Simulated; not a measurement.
# AlN (P6_3mc): energy and pressure against volume, part 4 of 4

How does AlN (P6_3mc) respond to strong compression and slight expansion?

DFT PBEsol, scalar-relativistic, plane waves, PAW. Earlier steps stand in the parts before.

### 7 Volume × 0.8

The COD entry's cell or inner coordinates are ideal or old and differ from later refinements, so a difference from it is no clean test against experiment.

File input.yaml:

```yaml
crystal:
  lattice:
    - [2.9159393488, 0.0, 0.0]
    - [-1.4579696744, 2.5252775519, 0.0]
    - [0.0, 0.0, 4.5461134175]
  atoms:
    - { symbol: Al, position: [0.3333333333, 0.6666666667, -0.0051112164] }
    - { symbol: Al, position: [0.6666666667, 0.3333333333, 0.4948887836] }
    - { symbol: "N", position: [0.3333333333, 0.6666666667, 0.3851112164] }
    - { symbol: "N", position: [0.6666666667, 0.3333333333, 0.8851112164] }
basis:
  ecutwfc: 420
  ecutrho_ratio: 4
kpoints:
  mp_grid: { grid: [10, 10, 6] }
hamiltonian:
  xc: pbesol
scf:
  occupations: { method: gaussian, width: 0.05 }
output:
  forces: true
  stress: true
  eigenvalues: true
relax:
  f_tol: 0.01
  max_steps: 40
  cell: { stress_tol: 0.1, fix: [volume] }
```

The run is started by

```
$ dft run input.yaml --threads 1 --pin off --max-ram 2560MiB --backend cpu --events-out ev --progress --plain --runs-dir out
```

The program printed:

```text
Warning: RAYON_NUM_THREADS=1 ignored (pool sized by the plan → 1); use --threads N
Engine: dft, aarch64-unknown-linux-gnu
Pseudopotentials: kind: paw
Pseudopotential: Al, paw, valence charge 3, recommended cutoff 420 eV (normal), Al.paw
Pseudopotential: N, paw, valence charge 5, recommended cutoff 420 eV (normal), N.paw
Functional definition: PBEsol
  exchange = pbesol_x
  correlation = pbesol_c
Crystal: 4 atoms, lattice volume = 33.476 Å³
Basis set: ecut = 420 eV, 627 PW (Γ), exchange–correlation on 40×40×64 points (8 copies of the dense FFT grid, shifted against one another)
Bands: 12, of which v1, the nominal top of the filled ones, is band 8 counted from 1 (7 counted from 0)
Symmetry: 12 space group operations
Space group: P63mc (ITA 186), of the structure as read, at distance tolerance 3.2e-5 Å
k-points: 56 of 600 (time reversal used)
Non-local potential: Al, projectors of the file, l = 0: 2, l = 1: 2, l = 2: 1
Non-local potential: N, projectors of the file, l = 0: 2, l = 1: 2, l = 2: 1
PAW form: soft (Blöchl's): semilocal exchange-correlation on the pseudo side does not see the compensation charge
PAW frozen core: Al, regenerated for the run's functional, and the local potential with it (the file was generated under x = pbe(κ = 0.804, μ = 0.2195149727645171), c = pbe(β = 0.06672455060314922))
PAW frozen core: N, regenerated for the run's functional, and the local potential with it (the file was generated under x = pbe(κ = 0.804, μ = 0.2195149727645171), c = pbe(β = 0.06672455060314922))
PAW one-centre angular grid: Al, 110 points (default); XC on 64 Gauss nodes
PAW one-centre angular grid: N, 110 points (default); XC on 64 Gauss nodes
Initial density: superposition of atomic densities (neutral atoms: chi_scale 0, normalization atom), corrected by the library's trained network
Initial wavefunctions: pseudopotential atomic-orbital guess
Functional: x = pbesol(κ = 0.804, μ = 0.12345679012345678), c = pbesol(β = 0.046)
SCF iter   1: F=—  HF=-1810.452370 eV  |F-HF|=—  |Δ(HF+E_count)|=         —  Δρ=1.32e-2  dr2=5.83e-2  ethr=1.77e-3  ⟨swp⟩=5.7  Hψ=4587  notcnv=0
preconditioner: auto → none  [insulator: Δε(μ)=4.813 eV  Ē_g=14.712 eV  σ=0.050 eV  W_gap=1.00  n_scr=2 (ndim 8)  ℏωp=25.7 eV  f_vac=0.000  D(μ)=0.00/eV (n_scr^D=0)  ε∞_Penn≈4.0]
SCF iter   2: F=—  HF=-1810.434253 eV  |F-HF|=—  |Δ(HF+E_count)|=   1.81e-2  Δρ=2.20e-3  dr2=1.50e-3  ethr=3.65e-4  ⟨swp⟩=3.0  Hψ=1727  notcnv=0
SCF iter   3: F=—  HF=-1810.433873 eV  |F-HF|=—  |Δ(HF+E_count)|=   3.81e-4  Δρ=7.60e-4  dr2=8.32e-5  ethr=9.38e-6  ⟨swp⟩=2.4  Hψ=1104  notcnv=0
SCF iter   4: F=—  HF=-1810.434142 eV  |F-HF|=—  |Δ(HF+E_count)|=   2.69e-4  Δρ=1.89e-5  dr2=2.63e-8  ethr=6.25e-10  ⟨swp⟩=5.1  Hψ=3900  notcnv=0
iter 5 did not close the SCF: its close was put off for the readings that it lacked (scf_convergence_deferred on its scf_iter line)
SCF iter   5: F=-1810.434142 eV  HF=-1810.434142 eV  |F-HF|=4.39e-10  |Δ(HF+E_count)|=   1.96e-8  Δρ=3.22e-6  dr2=9.63e-10  ethr=1.65e-10  ⟨swp⟩=2.0  Hψ=1120  notcnv=0
SCF iter   6: F=-1810.434142 eV  HF=-1810.434142 eV  |F-HF|=2.34e-11  |Δ(HF+E_count)|=  6.30e-10  Δρ=4.15e-7  dr2=3.61e-11  ethr=6.02e-12  ⟨swp⟩=1.1  Hψ=1970  notcnv=0
SCF 1 converged in 6 iterations: F = -1810.434142 eV  dr2 = 3.61e-11
relax step   1: F+E_penalty+E_count = -1810.43414198 eV  Δ(F+E_penalty+E_count) = +0.000e0 eV  max|allowed force component| = 6.045e-2 eV/Å  Δτ_max = 0.0000 Å  P = +67.787 GPa  Ω = 33.476 Å³  fix = [volume]  reactions: volume +67.787 GPa  (6 SCF iters, dr2 threshold 1.00e-7 eV, accepted)
[... from here on, the SCF cycles and remarks between the steps are left out, and one step in 2 is shown ...]
relax step   2: F+E_penalty+E_count = -1810.43527377 eV  Δ(F+E_penalty+E_count) = -1.132e-3 eV  max|allowed force component| = 8.480e-2 eV/Å  Δτ_max = 0.0015 Å  P = +67.662 GPa  Ω = 33.476 Å³  fix = [volume]  reactions: volume +67.662 GPa  (6 SCF iters, dr2 threshold 4.00e-7 eV, accepted)
relax step   4: F+E_penalty+E_count = -1810.44667372 eV  Δ(F+E_penalty+E_count) = -5.089e-3 eV  max|allowed force component| = 4.402e-2 eV/Å  Δτ_max = 0.0188 Å  P = +64.809 GPa  Ω = 33.476 Å³  energy of the carried Pulay correction = +1.167e-16 eV  fix = [volume]  reactions: volume +64.809 GPa  (6 SCF iters, dr2 threshold 4.00e-7 eV, accepted)
relax step   6: F+E_penalty+E_count = -1810.54316361 eV  Δ(F+E_penalty+E_count) = -8.696e-2 eV  max|allowed force component| = 6.257e-1 eV/Å  Δτ_max = 0.0578 Å  P = +54.736 GPa  Ω = 33.476 Å³  energy of the carried Pulay correction = -5.834e-17 eV  fix = [volume]  reactions: volume +54.736 GPa  (6 SCF iters, dr2 threshold 4.00e-7 eV, accepted)
relax step   8: F+E_penalty+E_count = -1810.57635248 eV  Δ(F+E_penalty+E_count) = +1.758e-1 eV  max|allowed force component| = 1.385e0 eV/Å  Δτ_max = 0.1021 Å  P = +45.700 GPa  Ω = 33.476 Å³  fix = [volume]  (6 SCF iters, dr2 threshold 4.00e-7 eV, rejected (line search))
relax step  10: F+E_penalty+E_count = -1810.83236966 eV  Δ(F+E_penalty+E_count) = -8.021e-2 eV  max|allowed force component| = 1.692e-1 eV/Å  Δτ_max = 0.0485 Å  P = +43.832 GPa  Ω = 33.476 Å³  energy of the carried Pulay correction = +3.889e-17 eV  fix = [volume]  reactions: volume +43.832 GPa  (7 SCF iters, accepted)
relax step  12: F+E_penalty+E_count = -1810.86156458 eV  Δ(F+E_penalty+E_count) = -2.583e-2 eV  max|allowed force component| = 7.701e-4 eV/Å  Δτ_max = 0.0000 Å  P = +44.801 GPa  Ω = 33.476 Å³  fix = [volume]  reactions: volume +44.801 GPa  stress off target by 1.19e0 GPa on what of the cell is left free  SCF on the basis re-selected at this cell (its energy is not comparable with the rows above)  (6 SCF iters)
relax step  14: F+E_penalty+E_count = -1810.86212433 eV  Δ(F+E_penalty+E_count) = -9.539e-5 eV  max|allowed force component| = 6.355e-4 eV/Å  Δτ_max = 0.0000 Å  P = +44.735 GPa  Ω = 33.476 Å³  fix = [volume]  reactions: volume +44.735 GPa  stress off target by 2.65e-2 GPa on what of the cell is left free  SCF on the basis re-selected at this cell (its energy is not comparable with the rows above)  (4 SCF iters)
[... 1 line left out ...]
SCF converged after 4 iterations
Free energy (F): -1810.862124 eV
Harris-Foulkes:  -1810.862124 eV  (|F-HF|=7.28e-12)
Internal energy: -1810.862124 eV  (E = F + TS)
E sigma→0 (E₀):  -1810.862124 eV
Fermi energy:    13.232654 eV
--- Per-component energies (eV) ---
  E_band       = 65.240323
  E_kinetic    = 336.709543
  E_local      = -401.973959  (includes V_loc(G=0)·N_el)
  E_nonlocal   = 113.380509
  E_hartree    = 144.118017
  E_xc         = -207.133202
  E_vxc        = -222.344429  (∫ρ·V_xc dr)
  E_paw        = -1157.532618  (= ΣΔE_a)
  E_vpaw       = -48.767483  (= ΣTr[D̂ρ^β])
  E_aug_tail   = 0.000200  (compensation charges beyond the density's cutoff)
  E_ewald      = -638.525090
  E_core_change = 0.094476  (= ΣΔE_core)
  E_smearing   = -0.000000  (= −TS)
  E_closure    = -0.000000  (closes the sum)
  Σ components = -1810.862124   (vs F -1810.862124, Δ=0.00e0)
--- Forces (eV/Å), atoms counted from 1 ---
  atom   1  Al     0.00000000     0.00000000    -0.00062779
  atom   2  Al     0.00000000    -0.00000000    -0.00062779
  atom   3  N      0.00000000    -0.00000000     0.00064327
  atom   4  N     -0.00000000     0.00000000     0.00064327
  max |Σ_I F_I| component: 3.10e-5 eV/Å
--- Stress (GPa, compression-positive) ---
       44.748577       0.000000       0.000000
        0.000000      44.748577       0.000000
        0.000000       0.000000      44.708898
  P = ⅓ Tr σ = 44.7354 GPa (447.354 kbar)
--- Band table (eV; the first three rows and the last of 56) ---
  k-point 0: bands = ["-7.0179", "-2.3112", "3.2255", "7.2945", "7.2945", "9.2460", "9.2460", "11.1098", "15.5422", "16.8881", "20.1663", "20.1663"]
  k-point 1: bands = ["-6.8108", "-2.8831", "3.8950", "7.4111", "7.4111", "9.1046", "9.1046", "10.4265", "16.0110", "17.1859", "19.8385", "19.8385"]
  k-point 2: bands = ["-6.2050", "-4.0606", "5.3871", "7.7413", "7.7413", "8.7225", "8.7225", "8.9140", "16.9459", "17.7723", "19.6752", "19.6752"]
  k-point 55: bands = ["-3.5943", "-3.5943", "3.3922", "3.3922", "5.2918", "5.2918", "10.1602", "10.1602", "18.1874", "18.1874", "20.9683", "20.9683"]
--- Relaxed structure (12 steps of the walk, 10 accepted, 2 SCFs on fresh bases) ---
  F+E_penalty+E_count = -1810.86212433 eV   max|allowed force component| = 6.355e-4 eV/Å   (the final SCF, on the basis selected at the relaxed cell)
  cell:  # Å, volume = 33.4756 Å³
    - [3.1505242440690666, 0.0, -5.5769532885117315e-33]
    - [-1.5752621220345333, 2.7284340306025765, -5.25985211235278e-33]
    - [-8.694783787044832e-33, -1.448894808451409e-32, 3.8943195726782602]
  atoms:
    - { symbol: Al, position: [0.33333333333333326, 0.6666666666666665, -0.05999091539604586] }
    - { symbol: Al, position: [0.6666666666666666, 0.33333333333333326, 0.4400090846039542] }
    - { symbol: N, position: [0.33333333333333326, 0.6666666666666665, 0.43999091539604585] }
    - { symbol: N, position: [0.6666666666666666, 0.33333333333333326, 0.939990915396046] }
```

Run time: 74 s. Hardware: 1 thread of Arm Neoverse N1, shared host; peak memory 0.31 GiB.

Relaxation path:

```csv
step,energy from step 1 (meV/atom),largest force component (eV/Å),pressure (GPa),volume (Å³/atom)
1,0.0,0.060,67.79,8.369
2,-0.3,0.085,67.66,8.369
3,-1.9,0.110,66.41,8.369
4,-3.1,0.044,64.81,8.369
5,-5.5,0.150,62.54,8.369
6,-27.3,0.626,54.74,8.369
7,-79.5,0.802,45.90,8.369
8,-35.6,1.385,45.70,8.369
9,-78.6,0.015,46.74,8.369
10,-99.6,0.169,43.83,8.369
11,-100.4,0.001,43.83,8.369
12,-106.9,0.001,44.80,8.369
13,-107.0,0.001,44.74,8.369
14,-107.0,0.001,44.74,8.369
```

Step 1 is the start. Steps 8, 9 were tried and not accepted. Step 12 repeats a cell on a basis chosen anew, so the energy can jump there without a move. Step 14 repeats the geometry before it on a plane-wave basis chosen anew for the final cell, which leaves the energy as it was. The run keeps the 12 symmetry operations that it found, so it can't reach a distortion that breaks them.

Result: volume 8.369 Å³/atom, pressure 44.74 GPa, mesh gap 4.25 eV.

### 8 All volumes together

```csv
volume (Å³/atom),energy above the lowest (meV/atom),pressure (GPa),gap on the mesh (eV),space group
8.369,263.6,44.7,4.25,P6_3/mmc
8.787,220.1,48.2,5.01,P6_3mc
9.206,115.3,32.5,5.03,P6_3mc
9.624,47.8,19.6,4.78,P6_3mc
10.043,11.2,8.8,4.43,P6_3mc
10.461,0.0,0.0,4.09,P6_3mc
10.880,9.8,-7.3,3.77,P6_3mc
```

### 9 Outcome

What follows sums up all 4 parts.

| quantity | value |
| --- | --- |
| range of pressure | -7.3 to 48.2 GPa |

In words: The space group changes along the series. Other structures may be lower in enthalpy at these pressures.
